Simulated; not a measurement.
# C3H12BNSi: single points with varied inputs

Aim: run C3H12BNSi under a spread of inputs, and see what each costs and gives.

Program: an electronic-structure code, Gaussian basis. Level of theory: the settings change from run to run. These are calculated values, not measurements.

1 further run of the same task is left out (it didn't finish). Runs told in other sessions of the task aren't counted.

### 1 The relaxed structure

The structure was relaxed beforehand with PBE0-D4 in a triple-zeta def2 set.

SMILES `BN(CC)[SiH2]C`, 18 atoms, charge 0, spin multiplicity 1.

Atoms are counted from 1 here; the program's logs count them from 0.

Bond lengths: B1–N2 1.394 Å, B1–H7 1.197 Å, B1–H8 1.201 Å, N2–C3 1.467 Å, N2–Si5 1.755 Å, C3–C4 1.516 Å, C3–H9 1.097 Å, C3–H10 1.093 Å, C4–H11 1.092 Å, C4–H12 1.093 Å, C4–H13 1.092 Å, Si5–C6 1.857 Å, Si5–H14 1.491 Å, Si5–H15 1.491 Å, C6–H16 1.092 Å, C6–H17 1.094 Å, C6–H18 1.091 Å. Angles: N2–B1–H7 120.1°, N2–B1–H8 119.2°, H7–B1–H8 120.7°, B1–N2–C3 120.5°, B1–N2–Si5 124.2°, C3–N2–Si5 115.3°, N2–C3–C4 112.4°, N2–C3–H9 109.2°, N2–C3–H10 108.5°, C4–C3–H9 109.9°, C4–C3–H10 110.0°, H9–C3–H10 106.6°, C3–C4–H11 110.3°, C3–C4–H12 110.7°, C3–C4–H13 111.2°, H11–C4–H12 108.3°, H11–C4–H13 108.1°, H12–C4–H13 108.2° and more.

### 2 B2PLYP/STO-3G

Input file in.yaml:

```yaml
crystal:
  periodic: [false, false, false]
  atoms:
    - {symbol: B, position_ang: [-0.457188, -1.549408, -0.700040]}
    - {symbol: N, position_ang: [0.228491, -0.470262, -0.145742]}
    - {symbol: C, position_ang: [1.473606, 0.011934, -0.753766]}
    - {symbol: C, position_ang: [1.228301, 1.063762, -1.818202]}
    - {symbol: Si, position_ang: [-0.282376, 0.386704, 1.298684]}
    - {symbol: C, position_ang: [-1.939327, -0.174798, 1.922041]}
    - {symbol: H, position_ang: [-1.485703, -1.921311, -0.212934]}
    - {symbol: H, position_ang: [-0.000654, -2.099640, -1.664903]}
    - {symbol: H, position_ang: [2.124283, 0.418967, 0.029849]}
    - {symbol: H, position_ang: [2.001048, -0.841949, -1.185769]}
    - {symbol: H, position_ang: [0.628191, 0.647863, -2.630590]}
    - {symbol: H, position_ang: [2.174023, 1.417699, -2.235897]}
    - {symbol: H, position_ang: [0.694810, 1.923593, -1.407050]}
    - {symbol: H, position_ang: [0.768785, 0.190133, 2.337379]}
    - {symbol: H, position_ang: [-0.309658, 1.844367, 0.987939]}
    - {symbol: H, position_ang: [-2.717856, -0.028567, 1.171028]}
    - {symbol: H, position_ang: [-2.202371, 0.410696, 2.807405]}
    - {symbol: H, position_ang: [-1.926405, -1.229796, 2.200568]}
basis:
  gaussian: {orbitals: STO-3G}
hamiltonian: {xc: {name: B2PLYP}}
output: {forces: true}
```

Command:

```
$ dft run in.yaml --threads 4 --pin off --events-out ev --progress --plain --max-ram 11315MiB
```

The log of the run, cut to the lines that bear on the results:

```text
Functional definition: B2PLYP
  name "B2PLYP"
  cite "Grimme, J. Chem. Phys. 124, 034108 (2006) doi:10.1063/1.2148954"
  cite "Becke, Phys. Rev. A 38, 3098 (1988) doi:10.1103/PhysRevA.38.3098"
  cite "Lee, Yang & Parr, Phys. Rev. B 37, 785 (1988) doi:10.1103/PhysRevB.37.785"
[...]
619 factors; integrals over basis functions are off by at most 4.8e-5 eV
[...]
mean field -13178.54635165 eV, -484.3026456837 hartree, gradient 6.0e-6 eV, S^2 0.000000; 0 other end points of the search recorded, 0 dependent functions left out
10 core orbitals not correlated: weight in the atoms' cores, before any rotation towards them, 0.999 or more for the frozen orbitals, at most 0.000 for the correlated occupied ones
reference -13178.54649959 eV, -484.3026511202 hartree; 18, 18 occupied and 18, 18 virtual orbitals, 619 factors
second order -10.08380057 eV of doubles, -0.00000000 eV of singles
[...]
Total energy: -13181.26912574 eV, -484.4027057859 hartree
Atom 0 at    -0.457188    -1.549408    -0.700040 Å, force    -0.141711    -0.458328    -0.370144 eV/Å
Atom 1 at     0.228491    -0.470262    -0.145742 Å, force    -1.485187    -1.227990     0.100271 eV/Å
Atom 2 at     1.473606     0.011934    -0.753766 Å, force     1.153553    -0.391340     0.301715 eV/Å
Atom 3 at     1.228301     1.063762    -1.818202 Å, force    -0.122507     0.841968    -0.877302 eV/Å
Atom 4 at    -0.282376     0.386704     1.298684 Å, force     0.774685     1.583999     1.201580 eV/Å
Atom 5 at    -1.939327    -0.174798     1.922041 Å, force     0.057616     0.052669     0.011891 eV/Å
Atom 6 at    -1.485703    -1.921311    -0.212934 Å, force     0.751002     0.258429    -0.345161 eV/Å
Atom 7 at    -0.000654    -2.099640    -1.664903 Å, force    -0.392192     0.384214     0.720711 eV/Å
Atom 8 at     2.124283     0.418967     0.029849 Å, force     0.306169     0.222866     0.280514 eV/Å
Atom 9 at     2.001048    -0.841949    -1.185769 Å, force     0.279723    -0.335937    -0.329984 eV/Å
Atom 10 at     0.628191     0.647863    -2.630590 Å, force    -0.163437    -0.115905    -0.229461 eV/Å
Atom 11 at     2.174023     1.417699    -2.235897 Å, force     0.266347     0.088043    -0.109777 eV/Å
Atom 12 at     0.694810     1.923593    -1.407050 Å, force    -0.144063     0.250092     0.123170 eV/Å
Atom 13 at     0.768785     0.190133     2.337379 Å, force    -0.805957     0.103468    -0.801469 eV/Å
Atom 14 at    -0.309658     1.844367     0.987939 Å, force    -0.009452    -1.130594     0.212038 eV/Å
Atom 15 at    -2.717856    -0.028567     1.171028 Å, force    -0.157806     0.005616    -0.075867 eV/Å
Atom 16 at    -2.202371     0.410696     2.807405 Å, force    -0.117303     0.030056     0.123001 eV/Å
Atom 17 at    -1.926405    -1.229796     2.200568 Å, force    -0.049479    -0.161324     0.064274 eV/Å
Dipole moment:     0.154422     0.354936     0.214685 e Å
```

It took 2.3 s on 4 threads of Arm Neoverse V2, shared host.

Largest force 2.134 eV/Å, dipole 2.13 D.

### 3 BHLYP/x2c-TZVPPall

Set apart from the defaults: unrestricted orbitals, D4 dispersion.

in.yaml, as its differences from that of step 2:

```diff
@@ -22,4 +22,5 @@
 basis:
-  gaussian: {orbitals: STO-3G}
-hamiltonian: {xc: {name: B2PLYP}}
+  gaussian: {orbitals: x2c-TZVPPall}
+magnetization: {spin_polarized: true, initial_magnetization: 0}
+hamiltonian: {xc: {name: BHLYP}, dispersion: d4}
 output: {forces: true}
```

Launched as before.

The log of the run, cut to the lines that bear on the results:

```text
Functional definition: BHLYP
  name "BHLYP"
  cite "Becke, J. Chem. Phys. 98, 1372 (1993) doi:10.1063/1.464304"
  cite "Becke, Phys. Rev. A 38, 3098 (1988) doi:10.1103/PhysRevA.38.3098"
  cite "Lee, Yang & Parr, Phys. Rev. B 37, 785 (1988) doi:10.1103/PhysRevB.37.785"
[...]
2071 factors; their error is unknown
[...]
mean field -13370.16116941 eV, -491.3443603549 hartree, gradient 2.9e-5 eV, S^2 0.000000; 0 other end points of the search recorded, 0 dependent functions left out
[...]
reference -13370.16140090 eV, -491.3443688622 hartree; 28, 28 occupied and 337, 337 virtual orbitals, 2071 factors
Total energy: -13370.64341046 eV, -491.3620823868 hartree
Relativity: scalar
Atom 0 at    -0.457188    -1.549408    -0.700040 Å, force     0.043163     0.017724    -0.009509 eV/Å
Atom 1 at     0.228491    -0.470262    -0.145742 Å, force    -0.154625    -0.004608     0.130721 eV/Å
[...]
Atom 8 at     2.124283     0.418967     0.029849 Å, force    -0.199134    -0.128901    -0.257356 eV/Å
Atom 9 at     2.001048    -0.841949    -1.185769 Å, force    -0.152213     0.285805     0.133135 eV/Å
Atom 10 at     0.628191     0.647863    -2.630590 Å, force     0.173242     0.125529     0.231159 eV/Å
Atom 11 at     2.174023     1.417699    -2.235897 Å, force    -0.265071    -0.099707     0.114052 eV/Å
Atom 12 at     0.694810     1.923593    -1.407050 Å, force     0.155965    -0.252509    -0.123112 eV/Å
Atom 13 at     0.768785     0.190133     2.337379 Å, force    -0.204231     0.040862    -0.184596 eV/Å
Atom 14 at    -0.309658     1.844367     0.987939 Å, force     0.001168    -0.275453     0.065817 eV/Å
Atom 15 at    -2.717856    -0.028567     1.171028 Å, force     0.209368    -0.046246     0.220417 eV/Å
Atom 16 at    -2.202371     0.410696     2.807405 Å, force     0.060231    -0.169290    -0.243949 eV/Å
Atom 17 at    -1.926405    -1.229796     2.200568 Å, force    -0.018071     0.300279    -0.074291 eV/Å
Dipole moment:     0.071325     0.162173     0.060688 e Å
```

Run time: 18 s. Hardware: 4 threads of Arm Neoverse V2, shared host; peak memory 1.8 GiB.

Largest force 0.350 eV/Å, dipole 0.90 D, ⟨S²⟩ 0.000.

### 4 B2GP-PLYP/aug-cc-pVTZ

Set apart from the defaults: unrestricted orbitals.

in.yaml, as its differences from that of step 3:

```diff
@@ -22,5 +22,4 @@
 basis:
-  gaussian: {orbitals: x2c-TZVPPall}
+  gaussian: {orbitals: aug-cc-pVTZ}
 magnetization: {spin_polarized: true, initial_magnetization: 0}
-hamiltonian: {xc: {name: BHLYP}, dispersion: d4}
-output: {forces: true}
+hamiltonian: {xc: {name: B2GP-PLYP}}
```

Launched as before.

The log of the run, cut to the lines that bear on the results:

```text
Functional definition: B2GP-PLYP
  name "B2GP-PLYP"
  cite "Karton, Tarnopolsky, Lamère, Schatz & Martin, J. Phys. Chem. A 112, 12868 (2008) doi:10.1021/jp801805p"
  cite "Becke, Phys. Rev. A 38, 3098 (1988) doi:10.1103/PhysRevA.38.3098"
  cite "Lee, Yang & Parr, Phys. Rev. B 37, 785 (1988) doi:10.1103/PhysRevB.37.785"
[...]
3096 factors; integrals over basis functions are off by at most 1.1e-3 eV
[...]
mean field -13333.06134003 eV, -489.9809667725 hartree, gradient 2.1e-6 eV, S^2 0.000000; 0 other end points of the search recorded, 0 dependent functions left out
10 core orbitals not correlated: weight in the atoms' cores, before any rotation towards them, 1.000 or more for the frozen orbitals, at most 0.000 for the correlated occupied ones
reference -13333.06152263 eV, -489.9809734828 hartree; 18, 18 occupied and 528, 528 virtual orbitals, 3096 factors
second order -30.99182162 eV of doubles, -0.00000000 eV of singles
Total energy: -13344.21857841 eV, -490.3909877203 hartree
```

It took 76 s on 4 threads of Arm Neoverse V2, shared host; peak memory 5.5 GiB.

⟨S²⟩ 0.000.

### 5 PBE0-DH/def2-mTZVP

in.yaml, as its differences from that of step 4:

```diff
@@ -22,4 +22,4 @@
 basis:
-  gaussian: {orbitals: aug-cc-pVTZ}
-magnetization: {spin_polarized: true, initial_magnetization: 0}
-hamiltonian: {xc: {name: B2GP-PLYP}}
+  gaussian: {orbitals: def2-mTZVP}
+hamiltonian: {xc: {name: PBE0-DH}}
+output: {forces: true}
```

Same command.

The log of the run, cut to the lines that bear on the results:

```text
Functional definition: PBE0-DH
  name "PBE0-DH"
  cite "Brémond & Adamo, J. Chem. Phys. 135, 024106 (2011) doi:10.1063/1.3604569"
  cite "Perdew, Burke & Ernzerhof, Phys. Rev. Lett. 77, 3865 (1996) doi:10.1103/PhysRevLett.77.3865"
[...]
1476 factors; integrals over basis functions are off by at most 1.1e-3 eV
[...]
mean field -13339.34514380 eV, -490.2118923019 hartree, gradient 9.2e-6 eV, S^2 0.000000; 0 other end points of the search recorded, 0 dependent functions left out
10 core orbitals not correlated: weight in the atoms' cores, before any rotation towards them, 1.000 or more for the frozen orbitals, at most 0.000 for the correlated occupied ones
reference -13339.34517142 eV, -490.2118933167 hartree; 18, 18 occupied and 125, 125 virtual orbitals, 1476 factors
second order -25.33638280 eV of doubles, -0.00000000 eV of singles
[...]
Atom 8 at     2.124283     0.418967     0.029849 Å, force    -0.078462    -0.054843    -0.109400 eV/Å
Atom 9 at     2.001048    -0.841949    -1.185769 Å, force    -0.063805     0.120133     0.057019 eV/Å
Atom 10 at     0.628191     0.647863    -2.630590 Å, force     0.078623     0.052804     0.103162 eV/Å
Atom 11 at     2.174023     1.417699    -2.235897 Å, force    -0.108080    -0.040302     0.044641 eV/Å
Atom 12 at     0.694810     1.923593    -1.407050 Å, force     0.072042    -0.105682    -0.056771 eV/Å
Atom 13 at     0.768785     0.190133     2.337379 Å, force    -0.062601     0.017281    -0.046475 eV/Å
Atom 14 at    -0.309658     1.844367     0.987939 Å, force     0.007010    -0.078953     0.027561 eV/Å
Atom 15 at    -2.717856    -0.028567     1.171028 Å, force     0.069777    -0.031187     0.121858 eV/Å
Atom 16 at    -2.202371     0.410696     2.807405 Å, force    -0.011716    -0.095579    -0.103454 eV/Å
Atom 17 at    -1.926405    -1.229796     2.200568 Å, force    -0.042391     0.137855    -0.020549 eV/Å
Dipole moment:     0.073893     0.180795     0.079417 e Å
```

Wall time 9.5 s (4 threads of Arm Neoverse V2, shared host).

Largest force 0.147 eV/Å, dipole 1.01 D.

### 6 wB97X/def2-TZVPD

Set apart from the defaults: a grid of angular degree 47.

in.yaml, as its differences from that of step 5:

```diff
@@ -22,4 +22,3 @@
 basis:
-  gaussian: {orbitals: def2-mTZVP}
-hamiltonian: {xc: {name: PBE0-DH}}
-output: {forces: true}
+  gaussian: {orbitals: def2-TZVPD, final_grid: {core_spheres: 20, valence_spheres: 16, degree: 47}}
+hamiltonian: {xc: {name: wB97X}}
```

Launched as before.

The log of the run, cut to the lines that bear on the results:

```text
Functional definition: wB97X
  name "wB97X"
  cite "Chai & Head-Gordon, J. Chem. Phys. 128, 084106 (2008) doi:10.1063/1.2834918"
  cite "Becke, J. Chem. Phys. 107, 8554 (1997) doi:10.1063/1.475007"
[...]
  # The coefficients of nought are those of the uniform gas.
[...]
      + exact_x_lr(omega)
[...]
      + integral(e_c_pw_opposite_spin*poly(b97_u_opposite, 1, cos1, cos2, cos3, cos4))
1762 factors; their error is unknown
735 factors; integrals over basis functions are off by at most 3.0e-6 eV
[...]
mean field -13353.21588021 eV, -490.7216324629 hartree, gradient 4.0e-5 eV, S^2 0.000000; 0 other end points of the search recorded, 0 dependent functions left out
reference -13353.21582656 eV, -490.7216304914 hartree; 28, 28 occupied and 308, 308 virtual orbitals, 1762 factors
Total energy: -13353.21582656 eV, -490.7216304914 hartree
```

Wall time 14 s (4 threads of Arm Neoverse V2, shared host); peak memory 1.2 GiB.

(Part 1 of 2 ends here.)
